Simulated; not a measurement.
# CH₅BClN: a spread of methods and bases, part 2 of 2

Gaussian basis; the settings change from run to run. Earlier steps stand in the parts before.

**7. r2SCANh/cc-pVDZ**

This run has charge +1, multiplicity 2.

The input, in.yaml:

```yaml
crystal:
  periodic: [false, false, false]
  atoms:
    - {symbol: N, position_ang: [-0.982547, 0.902013, 0.103634]}
    - {symbol: C, position_ang: [0.104444, 0.053280, 0.532040]}
    - {symbol: B, position_ang: [0.577314, -1.055562, -0.440190]}
    - {symbol: Cl, position_ang: [0.054158, -1.097158, -2.108094]}
    - {symbol: H, position_ang: [-0.910288, 1.129303, -0.878914]}
    - {symbol: H, position_ang: [-1.020481, 1.764642, 0.627623]}
    - {symbol: H, position_ang: [1.053505, 0.586350, 0.761361]}
    - {symbol: H, position_ang: [-0.145860, -0.439398, 1.483030]}
    - {symbol: H, position_ang: [1.358154, -1.889671, -0.097590]}
basis:
  gaussian: {orbitals: cc-pVDZ}
total_charge: 1
magnetization: {spin_polarized: true, initial_magnetization: 1}
hamiltonian: {xc: {name: r2SCANh}}
output: {forces: true}
```

On the command line:

```console
dft run in.yaml --threads 2 --pin off --events-out ev --progress --plain --max-ram 4352MiB
```

Log, cut to the lines that bear on the results:

```text
Functional definition: r2SCANh
  name "r2SCANh"
  cite "Bursch, Neugebauer, Ehlert & Grimme, J. Chem. Phys. 156, 134105 (2022) doi:10.1063/5.0086040"
  cite "Furness, Kaplan, Ning, Perdew & Sun, J. Phys. Chem. Lett. 11, 8208 (2020) doi:10.1021/acs.jpclett.0c02405"
  cite "Furness, Kaplan, Ning, Perdew & Sun, J. Phys. Chem. Lett. 11, 9248 (2020) doi:10.1021/acs.jpclett.0c03077"
  parent r2scan
[...]
808 factors; integrals over basis functions are off by at most 1.3e-3 eV
[...]
mean field -15796.20827575 eV, -580.4999470794 hartree, gradient 1.5e-5 eV, S^2 0.755558; 3 other end points of the search recorded, 0 dependent functions left out
[...]
reference -15796.20828420 eV, -580.4999473900 hartree; 20, 19 occupied and 65, 66 virtual orbitals, 808 factors
Total energy: -15796.20828420 eV, -580.4999473900 hartree
Atom 0 at    -0.982547     0.902013     0.103634 Å, force     3.478466     0.466820     0.434026 eV/Å
Atom 1 at     0.104444     0.053280     0.532040 Å, force    -1.338711    -0.933226     0.069977 eV/Å
Atom 2 at     0.577314    -1.055562    -0.440190 Å, force     0.255529    -0.953541    -1.423569 eV/Å
Atom 3 at     0.054158    -1.097158    -2.108094 Å, force    -0.008304     0.203096     0.356680 eV/Å
Atom 4 at    -0.910288     1.129303    -0.878914 Å, force    -0.869985    -0.355521    -1.233978 eV/Å
Atom 5 at    -1.020481     1.764642     0.627623 Å, force    -1.257425     0.455125     0.948375 eV/Å
Atom 6 at     1.053505     0.586350     0.761361 Å, force    -0.168473     0.711590     0.098104 eV/Å
Atom 7 at    -0.145860    -0.439398     1.483030 Å, force    -0.079496     0.333631     0.513702 eV/Å
Atom 8 at     1.358154    -1.889671    -0.097590 Å, force    -0.011600     0.072025     0.236684 eV/Å
Dipole moment:    -0.238520     1.054086     1.011874 e Å
```

It took 6.5 s on 2 threads of Arm Neoverse V2, shared host.

Largest force 3.536 eV/Å, ⟨S²⟩ 0.756.

**8. BCCD(T)/6-31G***

This run has atoms shaken by 0.03 Å, high accuracy.

The input, in.yaml:

```yaml
crystal:
  periodic: [false, false, false]
  atoms:
    - {symbol: N, position_ang: [-0.999918, 0.959646, 0.136356]}
    - {symbol: C, position_ang: [0.054140, 0.040018, 0.536901]}
    - {symbol: B, position_ang: [0.564866, -1.020451, -0.475851]}
    - {symbol: Cl, position_ang: [0.087467, -1.112727, -2.133183]}
    - {symbol: H, position_ang: [-0.922275, 1.156511, -0.838284]}
    - {symbol: H, position_ang: [-0.977802, 1.749746, 0.601396]}
    - {symbol: H, position_ang: [1.054214, 0.594677, 0.741124]}
    - {symbol: H, position_ang: [-0.166098, -0.477444, 1.482472]}
    - {symbol: H, position_ang: [1.271496, -1.859292, -0.075603]}
basis:
  gaussian: {orbitals: "6-31G*"}
hamiltonian: {xc: {name: HF}}
correlation: {method: bccd_t}
accuracy: high
```

Launched as before.

Log, cut to the lines that bear on the results:

```text
Functional definition: HF
  name "HF"
  cite "Fock, Z. Phys. 61, 126 (1930) doi:10.1007/BF01340294"
  parent pbe
[...]
1699 factors; integrals over basis functions are off by at most 4.0e-9 eV
[...]
mean field -15766.40519488 eV, -579.4047040586 hartree, gradient 5.1e-8 eV, S^2 0.000000; 0 other end points of the search recorded, 0 dependent functions left out
8 core orbitals not correlated: weight in the atoms' cores, before any rotation towards them, 1.000 or more for the frozen orbitals, at most 0.000 for the correlated occupied ones
reference -15766.40519488 eV, -579.4047040586 hartree; 12, 12 occupied and 54, 54 virtual orbitals, 1699 factors
second order -13.48994289 eV of doubles, -0.00000000 eV of singles
cycle   1  -14.28310357 eV  change   -7.9e-1 eV  update   7.8e-2
[...]
cycle  21  -14.66655316 eV  change   -2.0e-9 eV  update   2.8e-9
perturbative correction -0.40935522 eV, -0.0150435269 hartree
Total energy: -15781.48110326 eV, -579.9587334726 hartree
```

Wall time 6 s (2 threads of Arm Neoverse V2, shared host); peak memory 0.45 GiB.

**9. B2PLYP/def2-mTZVPP**

This run has multiplicity 3, a point charge of -1.00 e beside it, the search for lower states set to off.

The input, in.yaml:

```yaml
crystal:
  periodic: [false, false, false]
  atoms:
    - {symbol: N, position_ang: [-0.982547, 0.902013, 0.103634]}
    - {symbol: C, position_ang: [0.104444, 0.053280, 0.532040]}
    - {symbol: B, position_ang: [0.577314, -1.055562, -0.440190]}
    - {symbol: Cl, position_ang: [0.054158, -1.097158, -2.108094]}
    - {symbol: H, position_ang: [-0.910288, 1.129303, -0.878914]}
    - {symbol: H, position_ang: [-1.020481, 1.764642, 0.627623]}
    - {symbol: H, position_ang: [1.053505, 0.586350, 0.761361]}
    - {symbol: H, position_ang: [-0.145860, -0.439398, 1.483030]}
    - {symbol: H, position_ang: [1.358154, -1.889671, -0.097590]}
basis:
  gaussian: {orbitals: def2-mTZVPP, point_charges: [{charge: -1.00, position_ang: [5.485, -0.502, 0.700]}]}
magnetization: {spin_polarized: true, initial_magnetization: 2}
hamiltonian: {xc: {name: B2PLYP}}
scf: {lower_state_search: off}
output: {forces: true}
```

The command is unchanged.

Log, cut to the lines that bear on the results:

```text
Functional definition: B2PLYP
  name "B2PLYP"
  cite "Grimme, J. Chem. Phys. 124, 034108 (2006) doi:10.1063/1.2148954"
  cite "Becke, Phys. Rev. A 38, 3098 (1988) doi:10.1103/PhysRevA.38.3098"
  cite "Lee, Yang & Parr, Phys. Rev. B 37, 785 (1988) doi:10.1103/PhysRevB.37.785"
[...]
1048 factors; integrals over basis functions are off by at most 1.3e-3 eV
[...]
mean field -15791.66194092 eV, -580.3328723557 hartree, gradient 1.9e-6 eV, S^2 2.015841; 0 other end points of the search recorded, 0 dependent functions left out
8 core orbitals not correlated: weight in the atoms' cores, before any rotation towards them, 1.000 or more for the frozen orbitals, at most 0.000 for the correlated occupied ones
reference -15791.66209651 eV, -580.3328780737 hartree; 13, 11 occupied and 93, 95 virtual orbitals, 1048 factors
second order -19.21851506 eV of doubles, -0.00000000 eV of singles
[...]
Atom 0 at    -0.982547     0.902013     0.103634 Å, force     0.513660    -2.001539     0.017464 eV/Å
Atom 1 at     0.104444     0.053280     0.532040 Å, force    -2.742785     4.452981     2.766670 eV/Å
Atom 2 at     0.577314    -1.055562    -0.440190 Å, force     0.956028    -2.112239    -3.589278 eV/Å
Atom 3 at     0.054158    -1.097158    -2.108094 Å, force     0.285169     0.078501    -0.240203 eV/Å
Atom 4 at    -0.910288     1.129303    -0.878914 Å, force     0.954770     0.490278     0.343642 eV/Å
Atom 5 at    -1.020481     1.764642     0.627623 Å, force    -0.558186    -0.734533     0.728802 eV/Å
Atom 6 at     1.053505     0.586350     0.761361 Å, force     0.889250    -0.971506    -1.488717 eV/Å
Atom 7 at    -0.145860    -0.439398     1.483030 Å, force    -0.192166     1.229298     0.609728 eV/Å
Atom 8 at     1.358154    -1.889671    -0.097590 Å, force    -0.038228    -0.447974     0.827373 eV/Å
Dipole moment:     0.531904     0.241575     0.206926 e Å
Checks for a lower state left out: starts, cluster_reference, orbital_swaps, neighbouring_geometries, increment
```

Run time: 13 s. Hardware: 2 threads of Arm Neoverse V2, shared host; peak memory 0.42 GiB.

Largest force 5.917 eV/Å, dipole 2.98 D, ⟨S²⟩ 2.016.

**10. wB97M-V/def2-TZVP**

Set apart from the defaults: relativity set to none, the search for lower states set to full.

Edit in.yaml of step 9 so:

```diff
@@ -13,6 +13,4 @@
 basis:
-  gaussian: {orbitals: def2-mTZVPP, point_charges: [{charge: -1.00, position_ang: [5.485, -0.502, 0.700]}]}
-magnetization: {spin_polarized: true, initial_magnetization: 2}
-hamiltonian: {xc: {name: B2PLYP}}
-scf: {lower_state_search: off}
-output: {forces: true}
+  gaussian: {orbitals: def2-TZVP}
+hamiltonian: {xc: {name: wB97M-V}, pseudopotentials: {relativity: none}}
+scf: {lower_state_search: full}
```

The command is unchanged.

Log, cut to the lines that bear on the results:

```text
Functional definition: wB97M-V
  name "wB97M-V"
  cite "Mardirossian & Head-Gordon, J. Chem. Phys. 144, 214110 (2016) doi:10.1063/1.4952647"
  cite "Becke, J. Chem. Phys. 107, 8554 (1997) doi:10.1063/1.475007"
  cite "Vydrov & Van Voorhis, J. Chem. Phys. 133, 244103 (2010) doi:10.1063/1.3521275"
  # Of w^i u^j: cxij and so on, Table III.
[...]
  gx(w, u) = 1 - cx + cx01*u + cx10*w
  gss(w, u) = css00 + css04*u^4 + css10*w + css20*w^2 + css43*w^4*u^3
  gos(w, u) = cos00 + cos10*w + (cos20 + cos21*u)*w^2 + (cos60 + cos61*u)*w^6
[...]
      + integral(e_c_pw_mod_opposite_spin*gos(b97_w_opposite, b97_u_opposite)) + vv10(b, c)
987 factors; their error is unknown
259 factors; integrals over basis functions are off by at most 2.0e-5 eV
[...]
mean field -15807.56442153 eV, -580.9172777392 hartree, gradient 8.9e-5 eV, S^2 0.000000; 0 other end points of the search recorded, 0 dependent functions left out
reference -15807.56446644 eV, -580.9172793897 hartree; 20, 20 occupied and 140, 140 virtual orbitals, 987 factors
Total energy: -15807.56446644 eV, -580.9172793897 hartree
```

Run time: 7.5 s. Hardware: 2 threads of Arm Neoverse V2, shared host; peak memory 0.42 GiB.

**11. All runs side by side**

| level | charge | multiplicity | geometry | functions | energy (eV) | time |
| --- | --- | --- | --- | --- | --- | --- |
| SVWN5/def2-TZVPD | 0 | 1 | shaken, point charge | 202 | -15738.557 | 1.8 s |
| HSE06/aug-cc-pVTZ | 0 | 1 | relaxed | 303 | -15836.579 | 50 s |
| PBEsol/pcseg-2 | 0 | 1 | relaxed | 194 | -15767.766 | 1.6 s |
| wB97X-V/cc-pVTZ-DK | 0 | 1 | scaled | 194 | -15845.429 | 9 s |
| B97M-V/6-31G | 0 | 1 | relaxed | 50 | -15802.902 | 24 s |
| r2SCANh/cc-pVDZ | 1 | 2 | relaxed | 85 | -15796.208 | 6.5 s |
| BCCD(T)/6-31G* | 0 | 1 | shaken | 74 | -15781.481 | 6 s |
| B2PLYP/def2-mTZVPP | 0 | 3 | relaxed, point charge | 114 | -15796.851 | 13 s |
| wB97M-V/def2-TZVP | 0 | 1 | relaxed | 160 | -15807.564 | 7.5 s |

**12. Results**

The summary covers parts 1 to 2.

| quantity | value |
| --- | --- |
| runs | 9 |
| quickest | PBEsol/pcseg-2, 1.6 s |
| slowest | HSE06/aug-cc-pVTZ, 50 s |
| spread of total energies, same state and geometry | 68.8 eV |
| dipole, same state and geometry | 1.81 to 2.42 D |

HSE06/aug-cc-pVTZ took 30 times as long as PBEsol/pcseg-2. The jobs differ in tasks and options as well as level. Total energies at one charge and spin differ by 69 eV between levels, so only differences within one level mean anything. Some of these runs are scalar-relativistic and others not, which shifts the totals of all-electron atoms past neon by eV; core potentials, where a basis has them, take the core out of the total altogether. At the PBE0-D4/def2-TZVP geometry and in the same state, runs without warnings or point charges leave forces up to 1.23 eV/Å (B97M-V/6-31G), against 5.2 eV/Å where the atoms were moved.
